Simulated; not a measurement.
# Cs2NaSbI6: normal modes, part 2 of 2

This session takes Cs2NaSbI6 and sets out to relax the cell and compute the harmonic modes.

DFT PBEsol, scalar-relativistic, plane waves, PAW. The steps go on from the part before.

**4. A run with other settings**

File input.yaml:

```yaml
crystal:
  lattice:
    - [0.0, 6.0486510246, 6.0486510246]
    - [6.0486510246, 0.0, 6.0486510246]
    - [6.0486510246, 6.0486510246, 0.0]
  atoms:
    - { symbol: Cs, position: [0.75, 0.75, 0.75] }
    - { symbol: Cs, position: [0.25, 0.25, 0.25] }
    - { symbol: Na, position: [0.5, 0.5, 0.5] }
    - { symbol: Sb, position: [0.0, 0.0, 0.0] }
    - { symbol: I, position: [0.7538000676, 0.2461999324, 0.2461999324] }
    - { symbol: I, position: [0.2461999324, 0.2461999324, 0.7538000676] }
    - { symbol: I, position: [0.2461999324, 0.7538000676, 0.7538000676] }
    - { symbol: I, position: [0.2461999324, 0.7538000676, 0.2461999324] }
    - { symbol: I, position: [0.7538000676, 0.2461999324, 0.7538000676] }
    - { symbol: I, position: [0.7538000676, 0.7538000676, 0.2461999324] }
basis:
  ecutwfc: 420
kpoints:
  mp_grid: { grid: [4, 4, 4] }
hamiltonian:
  xc: pbesol
scf:
  occupations: { method: gaussian, width: 0.02 }
  max_iter: 60
output:
  forces: true
  eigenvalues: true
  stress: true
magnetization:
  spin_polarized: true
  initial_magnetization: 1
```

Launch:

```sh
dft run input.yaml --threads 2 --pin off --max-ram 5120MiB --backend cpu --events-out ev --progress --plain --runs-dir out
```

Standard output, cut to the lines that bear on the results:

```text
Warning: RAYON_NUM_THREADS=2 ignored (pool sized by the plan → 2); use --threads N
[...]
Pseudopotentials: kind: paw
Pseudopotential: Cs, paw, valence charge 9, recommended cutoff 420 eV (normal), Cs.paw
Pseudopotential: Na, paw, valence charge 9, recommended cutoff 420 eV (normal), Na.paw
Pseudopotential: Sb, paw, valence charge 15, recommended cutoff 420 eV (normal), Sb.paw
Pseudopotential: I, paw, valence charge 17, recommended cutoff 420 eV (normal), I.paw
Functional definition: PBEsol
[...]
Crystal: 10 atoms, lattice volume = 442.594 Å³
Basis set: ecut = 420 eV, 8657 PW (Γ), exchange–correlation on 120×120×120 points (8 copies of the dense FFT grid, shifted against one another)
Bands: 87, of which v1, the nominal top of the filled ones, is band 72 counted from 1 (71 counted from 0)
Symmetry: 48 space group operations
Space group: Fm-3m (ITA 225), of the structure as read, at distance tolerance 7.6e-5 Å
Magnetic group: BNS 225.116 (UNI 1618), of the structure as read, at distance tolerance 7.6e-5 Å
k-points: 8 of 64
[...]
WARN: the starting moments were not kept: the SCF closed with an absolute magnetisation of 8.3e-6 μB, where they sum to 1 μB in size (10 sites). That is at most 0.1 of that sum. Measured as dr2_m measures the in/out step, that magnetisation stands 1.3e-12 eV from none, at or under the [...]
SCF converged after 14 iterations
Magnetization: 0.0000 μB (72.0000 up, 72.0000 down)
Absolute magnetization: 0.0000 μB (∫|ρ↑−ρ↓|, with the PAW one-centre terms)
Spin contamination: 0.0000 ħ² per cell (⟨S²⟩ above its minimum at these occupations)
[...]
Free energy (F): -63659.310246 eV
[...]
E sigma→0 (E₀):  -63659.310246 eV
Fermi energy:    4.833311 eV
[...]
--- Forces (eV/Å), atoms counted from 1 ---
  atom   1  Cs     0.00000000    -0.00000000    -0.00000000
  atom   2  Cs     0.00000000     0.00000000     0.00000000
  atom   3  Na     0.00000000    -0.00000000     0.00000000
  atom   4  Sb    -0.00000000     0.00000000    -0.00000000
  atom   5  I     -0.00160169    -0.00000000     0.00000000
  atom   6  I      0.00000000    -0.00000000    -0.00160169
  atom   7  I      0.00160169     0.00000000    -0.00000000
  atom   8  I      0.00000000    -0.00160169    -0.00000000
[...]
--- Stress (GPa, compression-positive) ---
       -0.006538      -0.000000      -0.000000
       -0.000000      -0.006538      -0.000000
       -0.000000       0.000000      -0.006538
  P = ⅓ Tr σ = -0.0065 GPa (-0.065 kbar)
--- Band table (eV; the first three rows and the last of 16) ---
[...]
```

Wall time 52 s (2 threads of Intel Xeon at 2.50GHz (Skylake/Cascade Lake), shared host); peak memory 1.2 GiB.

**5. Checking the result**

The run converged and reported no error, with warnings (seeded moment not kept). Its log warns: «the starting moments were not kept: the SCF closed with an absolute magnetisation of 8.3e-6 μB, where they sum to 1 μB in size (10 sites) ...»

In the input, magnetization.spin_polarized is true; magnetization.initial_magnetization is 1. What could go wrong: unrealistic starting moment. The run ends with a total moment of 0.00 μB. No harm here: the energy lies within 1 meV an atom of the sound run's.

To undo it: delete magnetization.spin_polarized and magnetization.initial_magnetization (the default then holds).

```tsv
run	ending	energy change	pressure (GPa)	gap (eV)	force (eV/Å)	cycles	time
step 3	converged	0	0.0	1.83	0.00	-	3 min
altered	converged	0.0 meV/atom	0.0	1.83	0.00	14	52 s
```

With the changed spin polarisation the energy stays within 0.5 meV/atom: no moment survives, so both runs end on the same non-magnetic state.

**6. Zero of the scan**

File input.yaml:

```yaml
crystal:
  lattice:
    - [0.0, 6.0486510246, 6.0486510246]
    - [6.0486510246, 0.0, 6.0486510246]
    - [6.0486510246, 6.0486510246, 0.0]
  atoms:
    - { symbol: Cs, position: [0.75, 0.75, 0.75] }
    - { symbol: Cs, position: [0.25, 0.25, 0.25] }
    - { symbol: Na, position: [0.5, 0.5, 0.5] }
    - { symbol: Sb, position: [0.0, 0.0, 0.0] }
    - { symbol: I, position: [0.7538000676, 0.2461999324, 0.2461999324] }
    - { symbol: I, position: [0.2461999324, 0.2461999324, 0.7538000676] }
    - { symbol: I, position: [0.2461999324, 0.7538000676, 0.7538000676] }
    - { symbol: I, position: [0.2461999324, 0.7538000676, 0.2461999324] }
    - { symbol: I, position: [0.7538000676, 0.2461999324, 0.7538000676] }
    - { symbol: I, position: [0.7538000676, 0.7538000676, 0.2461999324] }
basis:
  ecutwfc: 420
kpoints:
  mp_grid: { grid: [4, 4, 4] }
hamiltonian:
  xc: pbesol
scf:
  occupations: { method: gaussian, width: 0.05 }
output:
  forces: true
  stress: true
  eigenvalues: true
```

Launch:

```sh
dft run input.yaml --threads 2 --pin off --max-ram 5120MiB --backend cpu --events-out ev --progress --plain --runs-dir out
```

Standard output, cut to the lines that bear on the results:

```text
Warning: RAYON_NUM_THREADS=2 ignored (pool sized by the plan → 2); use --threads N
[...]
[... 6 set-up lines as earlier in the session ...]
[...]
Crystal: 10 atoms, lattice volume = 442.594 Å³
Basis set: ecut = 420 eV, 8657 PW (Γ), exchange–correlation on 120×120×120 points (8 copies of the dense FFT grid, shifted against one another)
Bands: 87, of which v1, the nominal top of the filled ones, is band 72 counted from 1 (71 counted from 0)
[... 1 set-up line as earlier in the session ...]
[...]
SCF iter   7: F=-63659.310246 eV  HF=-63659.310246 eV  |F-HF|=3.65e-8  |Δ(HF+E_count)|=   5.19e-8  Δρ=2.79e-6  dr2=6.34e-8  ethr=6.94e-11  ⟨swp⟩=12.4  Hψ=3878  notcnv=0
[...]
SCF converged after 7 iterations
Free energy (F): -63659.310246 eV
[...]
E sigma→0 (E₀):  -63659.310246 eV
Fermi energy:    4.833641 eV
[...]
--- Forces (eV/Å), atoms counted from 1 ---
  atom   1  Cs     0.00000000     0.00000000    -0.00000000
  atom   2  Cs     0.00000000    -0.00000000    -0.00000000
  atom   3  Na     0.00000000    -0.00000000     0.00000000
  atom   4  Sb    -0.00000000     0.00000000    -0.00000000
  atom   5  I     -0.00160033    -0.00000000    -0.00000000
  atom   6  I     -0.00000000    -0.00000000    -0.00160033
  atom   7  I      0.00160033     0.00000000     0.00000000
  atom   8  I     -0.00000000    -0.00160033     0.00000000
[...]
--- Stress (GPa, compression-positive) ---
       -0.006479      -0.000000       0.000000
       -0.000000      -0.006479       0.000000
        0.000000      -0.000000      -0.006479
  P = ⅓ Tr σ = -0.0065 GPa (-0.065 kbar)
--- Band table (eV; the first three rows and the last of 8) ---
[...]
```

Run time: 23 s. Hardware: 2 threads of Intel Xeon at 2.50GHz (Skylake/Cascade Lake), shared host; peak memory 0.99 GiB.

Reference values: F = -63659.3102 eV; pressure -0.01 GPa; largest force 0.002 eV/Å; gap on the mesh 1.83 eV.

**7. Zone-centre phonons by finite displacements**

Edit input.yaml of step 6 so:

```diff
@@ -25,4 +25,8 @@
 output:
-  forces: true
-  stress: true
   eigenvalues: true
+phonons:
+  method: fd
+  supercell: [1, 1, 1]
+  amplitude: 0.02
+  eigenvectors: true
+  dielectric: false
```

Launch:

```sh
dft run input.yaml --threads 2 --pin off --max-ram 5120MiB --backend cpu --events-out ev --progress --plain --runs-dir out
```

Standard output, cut to the lines that bear on the results:

```text
Warning: RAYON_NUM_THREADS=2 ignored (pool sized by the plan → 2); use --threads N
[...]
[... 6 set-up lines as earlier in the session ...]
[...]
Crystal: 10 atoms, lattice volume = 442.594 Å³
Basis set: ecut = 420 eV, 8657 PW (Γ), exchange–correlation on 120×120×120 points (8 copies of the dense FFT grid, shifted against one another)
Bands: 87, of which v1, the nominal top of the filled ones, is band 72 counted from 1 (71 counted from 0)
[... 1 set-up line as earlier in the session ...]
k-points: 8 of 64
[...]
  atom   8  I      0.00000000    -0.00161656     0.00000000
[...]
--- Band table (eV; the first three rows and the last of 8) ---
[...]
--- Phonons: 5 displaced members + reference (amplitude 0.02 Å, Σ member SCF iterations 38) ---
  symmetry images taken by strict's conditions (phonons.symmetry_images: auto; settled by no image being taken that strict refuses)
  ASR residual: 3.203e-3 → 0.000e0 eV/Å²; symmetrization residual: 1.248e-3 eV/Å²
  largest component of a force at the reference: 1.6e-3 eV/Å
  ASR residual per site (eV/Å²): 3.57e-5 3.57e-5 9.08e-4 3.20e-3 1.76e-3 1.76e-3 1.76e-3 1.76e-3 1.76e-3 1.76e-3
  Γ frequencies (cm⁻¹): -22.65 -22.65 -22.65 0.00 0.00 0.00 17.49 17.49 17.49 18.65 18.65 18.65 23.97 23.97 23.97 41.14 41.14 41.14 43.94 43.94 43.94 107.60 107.60 126.10 133.30 133.30 133.30 155.02 155.02 155.02
  density of states and harmonic sums: on the 9×9×9 q-mesh, interpolated from the force constants of a 1×1×1 supercell (no non-analytic term)
  largest difference from the sums on the solved wave vectors: F 9.99e-1 eV, S 1.26e-3 and C_V 2.58e-4 eV/K
[...]
```

Wall time 4.5 min (2 threads of Intel Xeon at 2.50GHz (Skylake/Cascade Lake), shared host); peak memory 1.3 GiB.

The modes, lowest first (cm⁻¹, without the LO–TO term): 1: 23i, 2: 23i, 3: 23i, 4: 0, 5: 0, 6: 0, 7: 17, 8: 17, 9: 17, 10: 19, 11: 19, 12: 19, 13: 24, 14: 24, 15: 24, 16: 41, 17: 41, 18: 41, 19: 44, 20: 44, 21: 44, 22: 108, 23: 108, 24: 126, 25: 133, 26: 133, 27: 133, 28: 155, 29: 155, 30: 155. Three modes near zero are the rigid translations.

**8. What came out**

This closing draws on all 2 parts. Changes of volume or cell count from the first structure of part 1.

| quantity | value |
| --- | --- |
| relaxed cell (conventional) | a = 12.097 Å, b = 12.097 Å, c = 12.097 Å, α = 90.00°, β = 90.00°, γ = 90.00° |
| space group (0.01 Å) | Fm-3m (No. 225) |
| volume | 44.26 Å³/atom |
| formation energy (elements from runs with the same settings, not shown) | -1.00 eV/atom |
| modes | 30 from 23i to 155 cm⁻¹ |
| step 4, run with spin_polarized true, initial_magnetization 1 (against step 3) | converged, 14 SCF cycles |

**Reading.** Relaxation lowered the volume by 7.2 %. 3 modes are unstable at this geometry, the strongest at 23i cm⁻¹. Spin-orbit coupling is left out, which matters for the bands of I, Sb.
